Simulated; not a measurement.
# TaH3Br: from a guess to a relaxed structure

Aim: relax a trial structure of TaH3Br and see where it ends.

Method: DFT PBE, scalar-relativistic, plane waves, PAW.

**1. The system as given**

It takes space group P4/mmm (No. 123, tetragonal). The conventional cell has a = 3.951 Å, b = 3.951 Å, c = 4.440 Å, α = 90.00°, β = 90.00°, γ = 90.00°. Ta (site symmetry 4/mmm) has 6 H at 1.98 to 2.22 Å as nearest neighbours. H (site symmetry 4/mmm) is surrounded by 2 Ta at 2.22 Å. Around H (site symmetry mmm) lie 2 Ta at 1.98 Å. Br (site symmetry 4/mmm) has 12 H at 2.79 to 2.97 Å as nearest neighbours.

As a file:

```
Ta H Br
1.0
     3.95093    0.00000    0.00000
     0.00000    3.95093    0.00000
     0.00000    0.00000    4.44028
Ta H Br
1 3 1
Direct
  0.00000 0.00000 0.00000
  0.00000 0.00000 0.50000
  0.00000 0.50000 0.00000
  0.50000 0.00000 0.00000
  0.50000 0.50000 0.50000
```

The cell is invented: species swapped into a database cell of KCrF3 (P4/mmm, No. 123), with Br on the K sites, Ta on the Cr sites and H on the F sites. The dimensions are guesses.

**2. Probe: one point on a coarse mesh**

Input file input.yaml:

```yaml
crystal:
  lattice:
    - [3.95092504, 0.0, 0.0]
    - [0.0, 3.95092504, 0.0]
    - [0.0, 0.0, 4.44027951]
  atoms:
    - { symbol: Ta, position: [0.0, 0.0, 0.0] }
    - { symbol: H, position: [0.0, 0.0, 0.5] }
    - { symbol: H, position: [0.0, 0.5, 0.0] }
    - { symbol: H, position: [0.5, 0.0, 0.0] }
    - { symbol: Br, position: [0.5, 0.5, 0.5] }
basis:
  ecutwfc: 420
kpoints:
  mp_grid: { grid: [4, 4, 4] }
hamiltonian:
  xc: pbe
scf:
  occupations: { method: gaussian, width: 0.1 }
  lower_state_search: "off"
output:
  forces: true
  stress: true
  eigenvalues: true
```

On the command line:

```sh
> dft run input.yaml --threads 1 --pin off --max-ram 2560MiB --backend cpu --events-out ev --progress --plain --runs-dir out
```

What it wrote, cut to the lines that bear on the results:

```text
Warning: RAYON_NUM_THREADS=1 ignored (pool sized by the plan → 1); use --threads N
[...]
Pseudopotentials: kind: paw
Pseudopotential: Ta, paw, valence charge 13, recommended cutoff 420 eV (normal), Ta.paw
Pseudopotential: H, paw, valence charge 1, recommended cutoff 420 eV (normal), H.paw
Pseudopotential: Br, paw, valence charge 7, recommended cutoff 420 eV (normal), Br.paw
Functional definition: PBE
[...]
Crystal: 5 atoms, lattice volume = 69.312 Å³
Basis set: ecut = 420 eV, 1343 PW (Γ), exchange–correlation on 54×54×60 points (8 copies of the dense FFT grid, shifted against one another)
Bands: 17, of which v1, the nominal top of the filled ones, is band 12 counted from 1 (11 counted from 0)
Symmetry: 16 space group operations
[...]
Fermi energy:    6.617703 eV
[...]
--- Forces (eV/Å), atoms counted from 1 ---
  atom   1  Ta    -0.00000000     0.00000000     0.00000000
  atom   2  H      0.00000000     0.00000000     0.00000000
  atom   3  H     -0.00000000     0.00000000     0.00000000
  atom   4  H      0.00000000    -0.00000000    -0.00000000
  atom   5  Br     0.00000000    -0.00000000    -0.00000000
[...]
--- Stress (GPa, compression-positive) ---
       -9.573160      -0.000000      -0.000000
       -0.000000      -9.573160      -0.000000
       -0.000000      -0.000000     -17.814984
  P = ⅓ Tr σ = -12.3204 GPa (-123.204 kbar)
--- Band table (eV; the first three rows and the last of 18) ---
  k-point 0: bands = ["-63.3285", "-29.6867", "-29.6312", "-29.6312", "-8.4591", "0.0814", "1.3115", "2.2934", "3.5478", "4.2354", "4.2354", "7.0305", "7.0305", "7.2541", "12.3306", "13.2553", "14.0840"]
[...]
```

Wall time 7 s (1 thread of Intel Xeon at 2.50GHz (Skylake/Cascade Lake), shared host); peak memory 0.34 GiB.

From the probe: pressure -12.3 GPa, largest force 0.00 eV/Å, gap on this mesh none (metal). A guess like this is first relaxed loosely on the coarse mesh.

**3. Spin check on a coarse mesh**

input.yaml: that of step 2 with these lines changed.

```diff
@@ -6,3 +6,3 @@
   atoms:
-    - { symbol: Ta, position: [0.0, 0.0, 0.0] }
+    - { symbol: Ta, position: [0.0, 0.0, 0.0], spin: 1.0 }
     - { symbol: H, position: [0.0, 0.0, 0.5] }
@@ -24 +24,4 @@
   eigenvalues: true
+  populations: true
+magnetization:
+  spin_polarized: true
```

On the command line:

```sh
> dft run input.yaml --threads 1 --pin off --max-ram 2560MiB --backend cpu --events-out ev --progress --plain --runs-dir out
```

What it wrote, cut to the lines that bear on the results:

```text
[...]
SCF converged after 20 iterations
Magnetization: 0.9693 μB (11.9847 up, 11.0153 down)
Absolute magnetization: 1.2803 μB (∫|ρ↑−ρ↓|, with the PAW one-centre terms)
Spin contamination: 0.0392 ħ² per cell (⟨S²⟩ above its minimum at these occupations)
[...]
  k-point 0 ↑: bands = ["-63.4211", "-29.8605", "-29.8129", "-29.8129", "-8.4112", "-0.0179", "1.2720", "2.2430", "3.5695", "4.2668", "4.2668", "6.6815", "6.6815", "6.7800", "12.2257", "13.0963", "14.0587"]
[...]
--- Löwdin populations: 5 sites ---
  site symbol       q [e]    m [muB]
     0     Ta     11.9423     1.1675
     1      H      1.2345    -0.0536
     2      H      1.2884    -0.0199
     3      H      1.2884    -0.0199
     4     Br      7.1556    -0.1139
  spilling = 0.003946 (of n_electrons = 23.000000)
```

Wall time 17 s (1 thread of Intel Xeon at 2.50GHz (Skylake/Cascade Lake), shared host); peak memory 0.35 GiB.

By site:

| atom | moment in the atom's sphere (μB) | Löwdin electrons |
| --- | --- | --- |
| Ta1 | 0.41 | 11.94 |
| H2 | -0.02 | 1.23 |
| H3 | 0.00 | 1.29 |
| H4 | 0.00 | 1.29 |
| Br5 | -0.09 | 7.16 |

The same cell is solved with trial moments on Ta. The largest site moment that stays is 0.41 μB and the cell's total 0.97 μB. The workflow keeps spin only above 0.25 μB on a site, so spin is kept from here on.

**4. A loose first relaxation**

input.yaml: that of step 3 with these lines changed.

```diff
@@ -27 +27,6 @@
   spin_polarized: true
+relax:
+  adjacent_minimum: "off"
+  f_tol: 0.04
+  max_steps: 70
+  cell: { stress_tol: 0.4 }
```

On the command line:

```sh
> dft run input.yaml --threads 1 --pin off --max-ram 2560MiB --backend cpu --events-out ev --progress --plain --runs-dir out
```

What it wrote:

```text
Warning: RAYON_NUM_THREADS=1 ignored (pool sized by the plan → 1); use --threads N
Engine: dft, x86_64-unknown-linux-gnu
[... 5 set-up lines as earlier in the session ...]
  parameter kappa = 0.804
  parameter beta = 0.06672455060314922
  exchange = pbe_x(kappa = kappa, mu = beta*pi^2/3)
  correlation = pbe_c(beta = beta)
Crystal: 5 atoms, lattice volume = 69.312 Å³
Basis set: ecut = 420 eV, 1343 PW (Γ), exchange–correlation on 54×54×60 points (8 copies of the dense FFT grid, shifted against one another)
Bands: 17, of which v1, the nominal top of the filled ones, is band 12 counted from 1 (11 counted from 0)
[... 1 set-up line as earlier in the session ...]
Space group: P4/mmm (ITA 123), of the structure as read, at distance tolerance 4.1e-5 Å
Magnetic group: BNS 123.339 (UNI 999), of the structure as read, at distance tolerance 4.1e-5 Å
k-points: 18 of 64
Non-local potential: Ta, projectors of the file, l = 0: 3, l = 1: 2, l = 2: 2, l = 3: 1
Non-local potential: H, projectors of the file, l = 0: 2, l = 1: 1
Non-local potential: Br, projectors of the file, l = 0: 2, l = 1: 2, l = 2: 2
PAW form: soft (Blöchl's): semilocal exchange-correlation on the pseudo side does not see the compensation charge
PAW one-centre angular grid: Ta, 590 points (default); XC on 64 Gauss nodes
PAW one-centre angular grid: H, 110 points (default); XC on 64 Gauss nodes
PAW one-centre angular grid: Br, 110 points (default); XC on 64 Gauss nodes
Initial density: superposition of atomic densities (chi_scale 0.1, normalization cell, long waves kept (reshape's long-wave potential 0.00 eV rms))
Starting moments: Σ|m| = 1 μB on 1 of 5 sites
Initial wavefunctions: pseudopotential atomic-orbital guess
Functional: x = pbe(κ = 0.804, μ = 0.2195149727645171), c = pbe(β = 0.06672455060314922)
SCF iter   1: F=—  HF=-12762.487307 eV  |F-HF|=—  |Δ(HF+E_count)|=         —  Δρ=5.16e-2 (↑4.83e-2 ↓5.16e-2)  dr2=1.68e1  dr2_m=1.08e-1  M=0.768 μB ∫|m|=1.077 μB  β_m=0.30  ethr=3.10e-3  ⟨swp⟩=5.7  Hψ=3264  notcnv=0
preconditioner: auto → Kerker (q_TF=auto, 2.270 Å⁻¹)  [metal: Δε(μ)=0.031 eV  Ē_g=6.727 eV  σ=0.100 eV  W_gap=0.18  n_scr=18 (ndim 8)  ℏωp=17.3 eV  f_vac=0.000  D(μ)=3.54/eV (n_scr^D=28)]
spin=Collinear: Kerker preconditioning applied to the charge; magnetization (m = ρ↑ − ρ↓) channel mixes plain (no charge-response kernel on spin).
SCF iter   2: F=—  HF=-12760.838627 eV  |F-HF|=—  |Δ(HF+E_count)|=    1.65e0  Δρ=2.87e-2 (↑2.85e-2 ↓2.87e-2)  dr2=2.25e0  dr2_m=9.86e-2  M=0.558 μB ∫|m|=0.747 μB  β_m=0.30  ethr=3.10e-3  ⟨swp⟩=2.1  Hψ=1282  notcnv=0  defer=25
SCF iter   3: F=—  HF=-12760.363518 eV  |F-HF|=—  |Δ(HF+E_count)|=   4.75e-1  Δρ=1.87e-2 (↑1.74e-2 ↓1.87e-2)  dr2=9.05e-1  dr2_m=4.60e-2  M=0.594 μB ∫|m|=0.777 μB  β_m=0.30  ethr=3.10e-3  ⟨swp⟩=2.0  Hψ=1001  notcnv=0  defer=22
SCF iter   4: F=—  HF=-12760.066232 eV  |F-HF|=—  |Δ(HF+E_count)|=   2.97e-1  Δρ=8.88e-3 (↑6.07e-3 ↓8.88e-3)  dr2=6.53e-2  dr2_m=1.96e-2  M=0.663 μB ∫|m|=0.818 μB  β_m=0.30  ethr=3.10e-3  ⟨swp⟩=2.1  Hψ=1060  notcnv=0  defer=21
SCF iter   5: F=—  HF=-12760.072712 eV  |F-HF|=—  |Δ(HF+E_count)|=   6.48e-3  Δρ=5.05e-3 (↑4.43e-3 ↓5.05e-3)  dr2=1.40e-2  dr2_m=1.05e-2  M=0.661 μB ∫|m|=0.821 μB  β_m=0.30  ethr=2.84e-4  ⟨swp⟩=1.6  Hψ=898  notcnv=0  defer=19
SCF iter   6: F=—  HF=-12760.078792 eV  |F-HF|=—  |Δ(HF+E_count)|=   6.08e-3  Δρ=3.52e-3 (↑3.52e-3 ↓2.82e-3)  dr2=5.66e-3  dr2_m=5.40e-3  M=0.668 μB ∫|m|=0.837 μB  β_m=1.00  ethr=6.10e-5  ⟨swp⟩=2.2  Hψ=828  notcnv=0  defer=19
SCF iter   7: F=—  HF=-12760.085009 eV  |F-HF|=—  |Δ(HF+E_count)|=   6.22e-3  Δρ=2.35e-3 (↑2.35e-3 ↓9.11e-4)  dr2=7.14e-3  dr2_m=1.37e-3  M=0.733 μB ∫|m|=0.927 μB  β_m=1.00  ethr=2.46e-5  ⟨swp⟩=2.0  Hψ=904  notcnv=0  defer=19
SCF iter   8: F=—  HF=-12760.087477 eV  |F-HF|=—  |Δ(HF+E_count)|=   2.47e-3  Δρ=2.17e-3 (↑2.17e-3 ↓1.08e-3)  dr2=2.29e-3  dr2_m=1.54e-3  M=0.805 μB ∫|m|=1.018 μB  β_m=1.00  ethr=2.46e-5  ⟨swp⟩=1.6  Hψ=679  notcnv=0  defer=19
SCF iter   9: F=—  HF=-12760.090979 eV  |F-HF|=—  |Δ(HF+E_count)|=   3.50e-3  Δρ=2.37e-3 (↑2.37e-3 ↓1.12e-3)  dr2=2.71e-3  dr2_m=1.66e-3  M=0.881 μB ∫|m|=1.112 μB  β_m=1.00  ethr=9.95e-6  ⟨swp⟩=2.8  Hψ=972  notcnv=0  defer=19
SCF iter  10: F=—  HF=-12760.094387 eV  |F-HF|=—  |Δ(HF+E_count)|=   3.41e-3  Δρ=2.50e-3 (↑2.50e-3 ↓1.15e-3)  dr2=4.02e-3  dr2_m=1.09e-3  M=0.934 μB ∫|m|=1.183 μB  β_m=1.00  ethr=9.95e-6  ⟨swp⟩=2.5  Hψ=973  notcnv=0  defer=19
SCF iter  11: F=—  HF=-12760.096286 eV  |F-HF|=—  |Δ(HF+E_count)|=   1.90e-3  Δρ=2.40e-3 (↑2.40e-3 ↓1.30e-3)  dr2=6.09e-3  dr2_m=4.43e-4  M=0.957 μB ∫|m|=1.225 μB  β_m=1.00  ethr=9.95e-6  ⟨swp⟩=2.2  Hψ=856  notcnv=0  defer=19
SCF iter  12: F=—  HF=-12760.097223 eV  |F-HF|=—  |Δ(HF+E_count)|=   9.37e-4  Δρ=2.42e-3 (↑2.42e-3 ↓1.56e-3)  dr2=8.15e-3  dr2_m=2.05e-4  M=0.966 μB ∫|m|=1.245 μB  β_m=0.30  ethr=9.95e-6  ⟨swp⟩=1.1  Hψ=611  notcnv=0  defer=19
Mixer restart at iter 12: flushing history
spin-set hold released at iteration 12 (site moments contracting): the magnetisation degrees of freedom join the quasi-Newton model from the next iteration; the mixer history was flushed
SCF iter  13: F=—  HF=-12760.096337 eV  |F-HF|=—  |Δ(HF+E_count)|=   8.86e-4  Δρ=1.51e-3 (↑1.51e-3 ↓1.18e-3)  dr2=3.57e-3  dr2_m=7.06e-5  M=0.965 μB ∫|m|=1.248 μB  β_m=0.58  ethr=9.95e-6  ⟨swp⟩=1.0  Hψ=609  notcnv=0  defer=19
SCF iter  14: F=—  HF=-12760.095887 eV  |F-HF|=—  |Δ(HF+E_count)|=   4.50e-4  Δρ=4.58e-4 (↑4.58e-4 ↓3.18e-4)  dr2=9.11e-5  dr2_m=7.54e-5  M=0.963 μB ∫|m|=1.261 μB  β_m=0.69  ethr=9.95e-6  ⟨swp⟩=2.4  Hψ=995  notcnv=0  defer=19
SCF iter  15: F=—  HF=-12760.095988 eV  |F-HF|=—  |Δ(HF+E_count)|=   1.01e-4  Δρ=3.51e-4 (↑3.51e-4 ↓1.97e-4)  dr2=4.32e-5  dr2_m=3.81e-5  M=0.964 μB ∫|m|=1.266 μB  β_m=0.85  ethr=3.96e-7  ⟨swp⟩=2.3  Hψ=944  notcnv=0  defer=20
SCF iter  16: F=—  HF=-12760.096080 eV  |F-HF|=—  |Δ(HF+E_count)|=   9.20e-5  Δρ=1.20e-4 (↑1.20e-4 ↓5.29e-5)  dr2=8.97e-6  dr2_m=4.02e-6  M=0.968 μB ∫|m|=1.275 μB  β_m=0.92  ethr=1.88e-7  ⟨swp⟩=2.0  Hψ=992  notcnv=0  defer=20
SCF iter  17: F=—  HF=-12760.096088 eV  |F-HF|=—  |Δ(HF+E_count)|=   8.26e-6  Δρ=2.22e-5 (↑2.22e-5 ↓1.72e-5)  dr2=2.82e-7  dr2_m=2.03e-7  M=0.969 μB ∫|m|=1.279 μB  β_m=0.96  ethr=3.90e-8  ⟨swp⟩=2.1  Hψ=984  notcnv=0  defer=20
iter 18 did not close the SCF: its close was put off for a magnetic moment that had not settled (scf_convergence_deferred on its scf_iter line)
SCF iter  18: F=-12760.096089 eV  HF=-12760.096089 eV  |F-HF|=2.30e-8  |Δ(HF+E_count)|=   5.13e-7  Δρ=8.00e-6 (↑8.00e-6 ↓4.18e-6)  dr2=2.91e-8  dr2_m=1.70e-8  M=0.969 μB ∫|m|=1.280 μB  β_m=0.98  ethr=4.35e-10  ⟨swp⟩=8.3  Hψ=3002  notcnv=0
iter 19 did not close the SCF: its close was put off for a magnetic moment that had not settled (scf_convergence_deferred on its scf_iter line)
SCF iter  19: F=-12760.096089 eV  HF=-12760.096089 eV  |F-HF|=7.59e-10  |Δ(HF+E_count)|=   3.89e-8  Δρ=1.77e-6 (↑1.77e-6 ↓9.35e-7)  dr2=2.06e-9  dr2_m=8.86e-10  M=0.969 μB ∫|m|=1.281 μB  β_m=0.99  ethr=1.27e-10  ⟨swp⟩=2.1  Hψ=2022  notcnv=0
SCF iter  20: F=-12760.096089 eV  HF=-12760.096089 eV  |F-HF|=1.71e-10  |Δ(HF+E_count)|=   2.60e-9  Δρ=6.36e-7 (↑6.36e-7 ↓2.52e-7)  dr2=2.14e-10  dr2_m=8.22e-11  M=0.969 μB ∫|m|=1.281 μB  ethr=8.96e-12  ⟨swp⟩=1.5  Hψ=1704  notcnv=0
SCF 1 converged in 20 iterations: F = -12760.096089 eV  dr2 = 2.14e-10
relax step   1: F+E_penalty+E_count = -12760.09608867 eV  Δ(F+E_penalty+E_count) = +0.000e0 eV  max|allowed force component| = 2.102e-29 eV/Å  Δτ_max = 0.0000 Å  P = -11.350 GPa  Ω = 69.312 Å³  (20 SCF iters, dr2 threshold 1.00e-7 eV, accepted)
[... 22 lines left out ...]
relax step   2: F+E_penalty+E_count = -12760.56004800 eV  Δ(F+E_penalty+E_count) = -4.640e-1 eV  max|allowed force component| = 8.244e-30 eV/Å  Δτ_max = 0.0000 Å  P = -8.191 GPa  Ω = 63.037 Å³  energy of the carried Pulay correction = +4.280e-3 eV  (11 SCF iters, dr2 threshold 5.00e-7 eV, accepted)
[... 18 lines left out ...]
relax step   3: F+E_penalty+E_count = -12760.83507434 eV  Δ(F+E_penalty+E_count) = -2.750e-1 eV  max|allowed force component| = 1.452e-30 eV/Å  Δτ_max = 0.0000 Å  P = -4.384 GPa  Ω = 58.554 Å³  energy of the carried Pulay correction = +7.579e-3 eV  (10 SCF iters, dr2 threshold 5.00e-7 eV, accepted)
[... 14 lines left out ...]
relax step   4: F+E_penalty+E_count = -12760.92813355 eV  Δ(F+E_penalty+E_count) = -9.306e-2 eV  max|allowed force component| = 1.211e-30 eV/Å  Δτ_max = 0.0000 Å  P = +0.395 GPa  Ω = 55.001 Å³  energy of the carried Pulay correction = +1.035e-2 eV  (7 SCF iters, dr2 threshold 5.00e-7 eV, accepted)
[... 12 lines left out ...]
relax step   5: F+E_penalty+E_count = -12760.92853735 eV  Δ(F+E_penalty+E_count) = -4.038e-4 eV  max|allowed force component| = 1.275e-30 eV/Å  Δτ_max = 0.0000 Å  P = +0.002 GPa  Ω = 55.244 Å³  energy of the carried Pulay correction = +1.016e-2 eV  (6 SCF iters, dr2 threshold 5.00e-7 eV, accepted)
[... 11 lines left out ...]
relax step   6: F+E_penalty+E_count = -12760.92274001 eV  Δ(F+E_penalty+E_count) = +5.797e-3 eV  max|allowed force component| = 1.696e-30 eV/Å  Δτ_max = 0.0000 Å  P = -0.073 GPa  Ω = 55.244 Å³  stress off target by 7.35e-2 GPa  SCF on the basis re-selected at this cell (its energy is not comparable with the rows above)  (5 SCF iters)
basis re-selected at this cell: Δ(F+E_penalty+E_count) = +5.797e-3 eV, ΔP = -0.075 GPa vs the last step (what re-selecting the basis moved, of the pressure what is left beyond the Pulay correction that the steps carried, after the strain that the cell walked since its last selection, with what the two solves' SCF thresholds leave and, on support functions, any second-order correction that the steps lacked; it is no measure of the basis error at this ecutwfc). The dense FFT grid was sized anew with the basis: this SCF ran on 27×27×27 points, the steps before it on 27×27×30, so part of this shift can come from that change (see relax.cell in the input reference). This SCF's stress stands 7.35e-2 GPa from its target on what of the cell is left free (relax.cell.stress_tol is 4.00e-1 GPa) and its largest allowed force component is 1.70e-30 eV/Å (relax.f_tol is 4.00e-2 eV/Å): within both
SCF converged after 5 iterations
Magnetization: 0.6433 μB (11.8216 up, 11.1784 down)
Absolute magnetization: 0.7859 μB (∫|ρ↑−ρ↓|, with the PAW one-centre terms)
Spin contamination: 0.0090 ħ² per cell (⟨S²⟩ above its minimum at these occupations)
Per-site moments (μB) at R_I (Å): [(0.23591495187542497, 0.7855157478771333), (-0.0006365131202201576, 0.7855219115060428), (-0.000636872695053138, 0.7855157478771333), (-0.0006368726950532708, 0.7855157478771333), (-0.04454295785416246, 1.1108870241054867)]
Free energy (F): -12760.922740 eV
Harris-Foulkes:  -12760.922740 eV  (|F-HF|=1.46e-11)
Internal energy: -12760.914089 eV  (E = F + TS)
E sigma→0 (E₀):  -12760.918415 eV
Entropy (-TS):   -0.008651 eV (-1.730 meV/atom)
Fermi energy:    9.799513 eV
--- Per-component energies (eV) ---
  E_band       = -215.729564
  E_kinetic    = 537.272140
  E_local      = -1036.299610  (includes V_loc(G=0)·N_el)
  E_nonlocal   = 88.073073
  E_hartree    = 330.337993
  E_xc         = -507.733620
  E_vxc        = -339.815385  (∫ρ·V_xc dr)
  E_paw        = -10644.266242  (= ΣΔE_a)
  E_vpaw       = -125.631801  (= ΣTr[D̂ρ^β])
  E_aug_tail   = -0.003850  (compensation charges beyond the density's cutoff)
  E_ewald      = -1528.293975
  E_smearing   = -0.008651  (= −TS)
  E_closure    = 0.000000  (closes the sum)
  Σ components = -12760.922740   (vs F -12760.922740, Δ=0.00e0)
--- Forces (eV/Å), atoms counted from 1 ---
  atom   1  Ta     0.00000000    -0.00000000     0.00000000
  atom   2  H      0.00000000    -0.00000000     0.00000000
  atom   3  H      0.00000000     0.00000000     0.00000000
  atom   4  H      0.00000000     0.00000000     0.00000000
  atom   5  Br    -0.00000000     0.00000000     0.00000000
  max |Σ_I F_I| component: 1.38e-30 eV/Å
--- Stress (GPa, compression-positive) ---
       -0.072168       0.000000      -0.000000
        0.000000      -0.072168       0.000000
       -0.000000       0.000000      -0.073459
  P = ⅓ Tr σ = -0.0726 GPa (-0.726 kbar)
--- Band table (eV; the first three rows and the last of 36) ---
  k-point 0 ↑: bands = ["-59.8801", "-26.3225", "-26.3225", "-26.3225", "-6.5310", "2.9229", "3.6606", "3.6607", "6.3463", "6.3464", "6.3464", "10.1382", "10.1382", "10.1382", "17.4133", "17.4133", "18.5707"]
  k-point 1 ↑: bands = ["-59.8796", "-26.3540", "-26.3210", "-26.3210", "-6.3181", "1.8326", "3.7670", "4.5289", "6.2065", "6.2065", "7.5762", "10.2173", "10.4132", "10.4132", "14.3302", "16.0407", "16.8557"]
  k-point 2 ↑: bands = ["-59.8790", "-26.3852", "-26.3194", "-26.3194", "-6.0802", "0.9150", "3.8795", "6.0679", "6.0679", "6.3422", "8.4031", "10.2995", "10.7980", "10.7980", "11.0540", "15.0464", "15.4985"]
  k-point 17 ↓: bands = ["-59.6229", "-26.0207", "-26.0207", "-26.0207", "-5.6745", "4.3259", "4.3259", "4.3259", "6.1525", "6.1525", "6.1525", "10.8035", "10.8035", "11.6287", "11.6287", "11.6287", "11.9350"]
--- Relaxed structure (5 steps of the walk, 5 accepted, 1 SCFs on fresh bases) ---
  F+E_penalty+E_count = -12760.92274001 eV   max|allowed force component| = 1.696e-30 eV/Å   (the final SCF, on the basis selected at the relaxed cell)
  cell:  # Å, volume = 55.2441 Å³
    - [3.8085612018285246, 2.6859915873870202e-33, 6.390805715066186e-33]
    - [1.9450283908664626e-33, 3.8085612018285246, 1.863985541247027e-33]
    - [8.015097181542754e-33, 2.094855438142009e-33, 3.8085910860899053]
  atoms:
    - { symbol: Ta, position: [6.081863127873687e-35, 7.5728145458840485e-34, 1.1109204866286933e-34] }
    - { symbol: H, position: [-5.781007030752849e-35, -8.187855807719745e-35, 0.5000000000000001] }
    - { symbol: H, position: [-2.2773664060541395e-35, 0.5, 1.282267124134908e-35] }
    - { symbol: H, position: [0.5, -2.587743265742123e-34, -4.580009528941986e-35] }
    - { symbol: Br, position: [0.5, 0.5, 0.5000000000000001] }
--- Löwdin populations: 5 sites ---
  site symbol       q [e]    m [muB]
     0     Ta     12.0735     0.7381
     1      H      1.2675    -0.0139
     2      H      1.2675    -0.0139
     3      H      1.2675    -0.0139
     4     Br      7.0230    -0.0622
  spilling = 0.004396 (of n_electrons = 23.000000)
```

Run time: 63 s. Hardware: 1 thread of Intel Xeon at 2.50GHz (Skylake/Cascade Lake), shared host; peak memory 0.36 GiB.

The steps of the relaxation:

| step | energy from step 1 (eV/cell) | largest force component (eV/Å) | pressure (GPa) | volume (Å³) |
| --- | --- | --- | --- | --- |
| 1 | 0.0000 | 0.0000 | -11.35 | 69.31 |
| 2 | -0.4640 | 0.0000 | -8.19 | 63.04 |
| 3 | -0.7390 | 0.0000 | -4.38 | 58.55 |
| 4 | -0.8320 | 0.0000 | 0.39 | 55.00 |
| 5 | -0.8324 | 0.0000 | 0.00 | 55.24 |
| 6 | -0.8267 | 0.0000 | -0.07 | 55.24 |

Step 1 is the start. Step 6 repeats the geometry before it on a plane-wave basis chosen anew for that cell, so its energy need not be comparable with the rows above.

|  | before | after | change |
| --- | --- | --- | --- |
| a (Å) | 3.951 | 3.809 | -3.6 % |
| b (Å) | 3.951 | 3.809 | -3.6 % |
| c (Å) | 4.440 | 3.809 | -14.2 % |
| volume (Å³/atom) | 13.86 | 11.05 | -20.3 % |
| shortest distance (Å) | 1.975 | 1.904 | -3.6 % |
| space group (0.01 Å) | P4/mmm | Pm-3m | changed |

By site:

| atom | moment in the atom's sphere (μB) | Löwdin electrons |
| --- | --- | --- |
| Ta1 | 0.24 | 12.07 |
| H2 | 0.00 | 1.27 |
| H3 | 0.00 | 1.27 |
| H4 | 0.00 | 1.27 |
| Br5 | -0.04 | 7.02 |

[end of part 1 of 3]
